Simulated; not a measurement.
# Re: response to strain

Re is deformed so: equal xx and yy strain of -1 %. What stress and forces result, by LAPW, PAW and all-electron datasets made for the crystal?

Method: DFT PBEsol, scalar-relativistic.

**1. The structure to begin with**

The structure is cubic, space group Fm-3m (No. 225). The conventional cell has a = 3.950 Å, b = 3.950 Å, c = 3.950 Å, α = 90.00°, β = 90.00°, γ = 90.00°. Re (site symmetry m-3m) has 12 Re at 2.79 Å as nearest neighbours.

As a file:

```cif
data_structure
_symmetry_space_group_name_H-M 'P 1'
_symmetry_Int_Tables_number 1
_cell_length_a 2.7931
_cell_length_b 2.7931
_cell_length_c 2.7931
_cell_angle_alpha 60.000
_cell_angle_beta 60.000
_cell_angle_gamma 60.000
_cell_volume 15.41
loop_
_atom_site_label
_atom_site_type_symbol
_atom_site_fract_x
_atom_site_fract_y
_atom_site_fract_z
_atom_site_occupancy
Re1 Re 0.00000 0.00000 0.00000 1
```

**2. The deformed structure**

Space group Fm-3m before, I4/mmm after.

**3. Full-potential LAPW**

Input file input.yaml:

```yaml
crystal:
  lattice:
    - [0.0, 1.95525, 1.975]
    - [1.95525, 0.0, 1.975]
    - [1.95525, 1.95525, 0.0]
  atoms:
    - { symbol: Re, position: [0.0, 0.0, 0.0] }
kpoints:
  mp_grid: { grid: [14, 14, 14] }
  band_path:
    path:
      - [0.0, 0.0, 0.0]
      - [0.0, 0.5, 0.5]
      - [0.25, 0.75, 0.5]
      - [0.0, 0.5, 0.0]
      - [0.0, 0.0, 0.0]
      - [0.5, 0.5, 0.0]
      - [0.3725125, 0.6274875, 0.0]
      - [-0.3725125, 0.3725125, 0.0]
      - [0.0, 0.0, 0.0]
    npoints: 5
scf:
  occupations: { method: fermi_dirac, width: 0.05 }
hamiltonian:
  xc: pbesol
  pseudopotentials: { kind: all_electron, lapw: { basis_error: 0.00025 } }
output:
  forces: true
  stress: true
  eigenvalues: true
```

Run with:

```console
$ dft run input.yaml --threads 1 --pin off --max-ram 3072MiB --backend cpu --events-out ev --progress --plain --runs-dir out
```

What it wrote (excerpt; [...] marks lines left out):

```text
LAPW: plane waves up to 9.147 Å⁻¹, error target 2.5e-4 eV per atom; small_component_spin mean_spin; Re in spheres of 1.383 Å, 45 of its electrons in bands, Dirac shells []
[...]
Pseudopotentials: kind: all_electron
Pseudopotential: Re, LAPW, valence charge 45, Koelling and Harmon's equation, gaussian nucleus
Functional definition: PBEsol
[...]
Crystal: 1 atoms, lattice volume = 15.101 Å³
Basis set: ecut = 318.7847458046186 eV, 181 PW (Γ), exchange–correlation at level 2
Bands: 27, of which v1, the nominal top of the filled ones, is band 23 counted from 1 (22 counted from 0)
Symmetry: 16 space group operations
Space group: I4/mmm (ITA 139), of the structure as read, at distance tolerance 2.5e-5 Å
k-points: 244 of 2744
[...]
SCF iter   1: F=—  HF=-454022.284939 eV  |F-HF|=—  |Δ(HF+E_count)|=         —  Δρ=3.12e-2  dr2=6.95e-2  ethr=1.53e-4  ⟨swp⟩=3.0  Hψ=40769  notcnv=0
[...]
the basis was enlarged: its passes take 1019.9 KiB over the memory plan, 1 of 1 planned eigensolver slots
[...]
SCF iter   8: F=-454022.065993 eV  HF=-454022.065993 eV  |F-HF|=1.92e-8  |Δ(HF+E_count)|=   2.59e-7  Δρ=2.16e-5  dr2=5.26e-8  ethr=2.78e-9  ⟨swp⟩=2.0  Hψ=19451  notcnv=0
[...]
NSCF: frozen V_eff on 41 k-points
SCF converged after 8 iterations
Free energy (F): -454022.065993 eV
[...]
E sigma→0 (E₀):  -454022.061259 eV
Entropy (-TS):   -0.009467 eV (-9.467 meV/atom)
Fermi energy:    30.001768 eV
[...]
--- Forces (eV/Å), atoms counted from 1 ---
  atom   1  Re    -0.00000000     0.00000000     0.00000000
[...]
--- Stress (GPa, compression-positive) ---
      -11.281781       0.000000       0.000000
        0.000000     -11.281781       0.000000
        0.000000       0.000000     -13.476049
  P = ⅓ Tr σ = -12.0132 GPa (-120.132 kbar)
--- Band table (eV; the first three rows and the last of 244) ---
[...]
```

It took 40 s on 1 thread of Arm Neoverse V2, shared host; peak memory 0.56 GiB.

This run gives: pressure -12.01 GPa; no gap.

**4. PAW with frozen cores**

Input file input.yaml:

```yaml
crystal:
  lattice:
    - [0.0, 1.95525, 1.975]
    - [1.95525, 0.0, 1.975]
    - [1.95525, 1.95525, 0.0]
  atoms:
    - { symbol: Re, position: [0.0, 0.0, 0.0] }
kpoints:
  mp_grid: { grid: [14, 14, 14] }
scf:
  occupations: { method: fermi_dirac, width: 0.05 }
hamiltonian:
  xc: pbesol
  pseudopotentials: { kind: paw }
output:
  forces: true
  stress: true
  eigenvalues: true
  efg: { contact_densities: true }
  write_density: true
  write_potential: true
  elf: true
  volumetric_format: npy
```

Run with:

```console
$ dft run input.yaml --threads 1 --pin off --max-ram 3072MiB --backend cpu --events-out ev --progress --plain --runs-dir out
```

What it wrote (excerpt; [...] marks lines left out):

```text
Re: output.efg is read without spin–orbit coupling, which moves field gradients at and beside such atoms by some per cent and up to a factor of two; PAW files take it under magnetization.noncollinear and magnetization.spin_orbit
[...]
Pseudopotentials: kind: paw
Pseudopotential: Re, paw, valence charge 15, recommended cutoff 420 eV (normal)
[... 1 set-up line as earlier in the session ...]
[...]
Crystal: 1 atoms, lattice volume = 15.101 Å³
Basis set: ecut = 420 eV, 291 PW (Γ), exchange–correlation on 40×40×40 points (8 copies of the dense FFT grid, shifted against one another)
Bands: 12, of which v1, the nominal top of the filled ones, is band 8 counted from 1 (7 counted from 0)
[... 2 set-up lines as earlier in the session ...]
k-points: 244 of 2744
[...]
SCF converged after 6 iterations
Free energy (F): -10737.158598 eV
[...]
E sigma→0 (E₀):  -10737.153865 eV
Entropy (-TS):   -0.009465 eV (-9.465 meV/atom)
Fermi energy:    23.351911 eV
[...]
--- Forces (eV/Å), atoms counted from 1 ---
  atom   1  Re    -0.00000000     0.00000000    -0.00000000
[...]
--- Stress (GPa, compression-positive) ---
      -11.396455       0.000000       0.000000
        0.000000     -11.396455       0.000000
        0.000000       0.000000     -13.590408
  P = ⅓ Tr σ = -12.1278 GPa (-121.278 kbar)
--- PAW observables at the nuclei: V_zz in 10²¹ V/m², potentials from the cell's mean, atoms counted from 1 ---
  atom   1  Re V_zz =    -1.108301   η = 0.0000   by run symmetry: allowed
            electrostatic potential = -15143.163788 V   contact ρ = 9531511.178179 e/Å³
--- Band table (eV; the first three rows and the last of 244) ---
  k-point 0: bands = ["-56.6717", "-17.9799", "-17.9764", "-17.9764", "13.3897", "21.4248", "21.5692", "21.5692", "24.5008", "24.6966", "36.3900", "41.5752"]
[...]
```

It took 3.9 s on 1 thread of Arm Neoverse V2, shared host; peak memory 0.37 GiB.

Result: pressure -12.13 GPa; no gap; Vzz Re -1.11 (η = 0.00) (10²¹ V/m²).

The fields are shown in the conventional cell of this run's space group, carried over from its grid by interpolation.

Density in a lattice plane of the grid's cell (edges 2.77 and 3.95 Å, at 0.000 of the third edge), which holds Re.

Values in e/Å³, 12 rows by 8 columns:
```
6.56 5.39 2.17 0.59 0.39 0.59 2.17 5.39
3.30 2.34 0.96 0.44 0.35 0.44 0.96 2.34
0.69 0.58 0.43 0.35 0.33 0.35 0.43 0.58
0.31 0.31 0.33 0.34 0.35 0.34 0.33 0.31
0.22 0.24 0.29 0.36 0.39 0.36 0.29 0.24
0.20 0.22 0.29 0.37 0.42 0.37 0.29 0.22
0.22 0.24 0.29 0.36 0.39 0.36 0.29 0.24
0.31 0.31 0.33 0.34 0.35 0.34 0.33 0.31
0.69 0.58 0.43 0.35 0.33 0.35 0.43 0.58
3.30 2.34 0.96 0.44 0.35 0.44 0.96 2.34
6.56 5.39 2.17 0.59 0.39 0.59 2.17 5.39
6.39 6.55 2.99 0.71 0.42 0.71 2.99 6.55
```
Columns run along the first of these edges and rows up along the second, over one cell in 8 and 12 even steps from the bottom left corner. Atoms in the plane (fractional): Re at (0.00, 0.00).

ELF in the same plane.

Ten even steps from ' ' (0.20) to '@' (0.73):
```
==**@@@@##--..::--::..--##@@@@**
@@@@@@%%++::..::--::..::++%%@@@@
@@@@%%++--....--==--....--++%%@@
++==--::....::--==--::....::--==
        ..::--======--::..      
    ..::----==========----::..  
....::----==============----::..
....::----------------------::..
....::::::--------------::::::..
......::::--------------::::....
....::::::--------------::::::..
....::----------------------::..
....::----==============----::..
    ..::----==========----::..  
        ..::--======--::..      
++==--::....::--==--::....::--==
@@@@%%++--....--==--....--++%%@@
@@@@@@%%++::..::--::..::++%%@@@@
==**@@@@##--..::--::..--##@@@@**
  --%%@@##==..::--::..==##@@%%--
```
Columns run along the first of these edges and rows up along the second, over one cell in 16 and 20 even steps from the bottom left corner. Atoms in the plane (fractional): Re at (0.00, 0.00).

Both are smooth fields of the valence electrons: close to the nuclei they are not physical.

**5. Datasets made for this crystal**

Edit input.yaml of step 4 so:

```diff
@@ -13,3 +13,3 @@
   xc: pbesol
-  pseudopotentials: { kind: paw }
+  pseudopotentials: { kind: all_electron, datasets: crystal }
 output:
@@ -19,5 +19 @@
   efg: { contact_densities: true }
-  write_density: true
-  write_potential: true
-  elf: true
-  volumetric_format: npy
```

Run with:

```console
$ dft run input.yaml --threads 1 --pin off --max-ram 3072MiB --backend cpu --events-out ev --progress --plain --runs-dir out
```

What it wrote (excerpt; [...] marks lines left out):

```text
[...]
Re: output.efg is read without spin–orbit coupling, which moves field gradients at and beside such atoms by some per cent and up to a factor of two; PAW files take it under magnetization.noncollinear and magnetization.spin_orbit
[...]
[... 1 set-up line as earlier in the session ...]
Pseudopotential: Re, paw, valence charge 29, recommended cutoff 260 eV (normal), Koelling and Harmon's equation, gaussian nucleus
[... 1 set-up line as earlier in the session ...]
[...]
Crystal: 1 atoms, lattice volume = 15.101 Å³
Basis set: ecut = 260 eV, 137 PW (Γ), exchange–correlation on 30×30×30 points (8 copies of the dense FFT grid, shifted against one another)
Bands: 12, of which v1, the nominal top of the filled ones, is band 8 counted from 1 (7 counted from 0)
[... 2 set-up lines as earlier in the session ...]
k-points: 244 of 2744
[...]
Fermi energy:    30.001797 eV
[...]
  The terms above E_closure are by the made datasets' own strengths, without shells solved beside the bands.
--- Forces (eV/Å), atoms counted from 1 ---
  atom   1  Re    -0.00000000     0.00000000    -0.00000000
[...]
--- Stress (GPa, compression-positive) ---
      -11.281411       0.000000       0.000000
        0.000000     -11.281411       0.000000
        0.000000       0.000000     -13.476356
  P = ⅓ Tr σ = -12.0131 GPa (-120.131 kbar)
  It holds what live shells' own plane waves past their cutoff add
--- PAW observables at the nuclei: V_zz in 10²¹ V/m², potentials from the cell's mean, atoms counted from 1 ---
  atom   1  Re V_zz =    -1.091134   η = 0.0000   by run symmetry: allowed
            electrostatic potential = -15140.262302 V   contact ρ = 9526470.076955 e/Å³
--- Band table (eV; the first three rows and the last of 244) ---
  k-point 0: bands = ["-50.0295", "-11.3347", "-11.3312", "-11.3312", "20.0369", "28.0747", "28.2190", "28.2190", "31.1509", "31.3467"]
[...]
```

Run time: 19 s. Hardware: 1 thread of Arm Neoverse V2, shared host; peak memory 0.64 GiB.

Result: pressure -12.01 GPa; no gap; Vzz Re -1.09 (η = 0.00) (10²¹ V/m²).

**6. Side by side**

Stress (GPa, compression positive):

```
          method      xx      yy      zz    yz    xz    xy
            LAPW  -11.28  -11.28  -13.48  0.00  0.00  0.00
             PAW  -11.40  -11.40  -13.59  0.00  0.00  0.00
crystal datasets  -11.28  -11.28  -13.48  0.00  0.00  0.00
```

| method | pressure (GPa) | Vzz Re (10²¹ V/m²) | SCF cycles, all passes |
| --- | --- | --- | --- |
| LAPW | -12.01 | – | 8 |
| PAW | -12.13 | -1.11 | 6 |
| crystal datasets | -12.01 | -1.09 | 7 |

**7. Results**

```
                                 quantity                                                 value
                                 pressure  LAPW -12.01, PAW -12.13, crystal datasets -12.01 GPa
largest shear or deviatoric stress (LAPW)                                              1.46 GPa
```

**Reading.** The largest part of the stress beyond the pressure is 1.46 GPa in size, in the zz component. No run of the undeformed cell stands beside it, so the pressure holds what the given cell had before the change. PAW: stress within 0.11 GPa of LAPW. Crystal datasets: stress within 0.01 GPa of LAPW. Spin-orbit coupling is left out, though the cell holds Re; in elements this heavy it can shift bands and gaps by tenths of an eV.
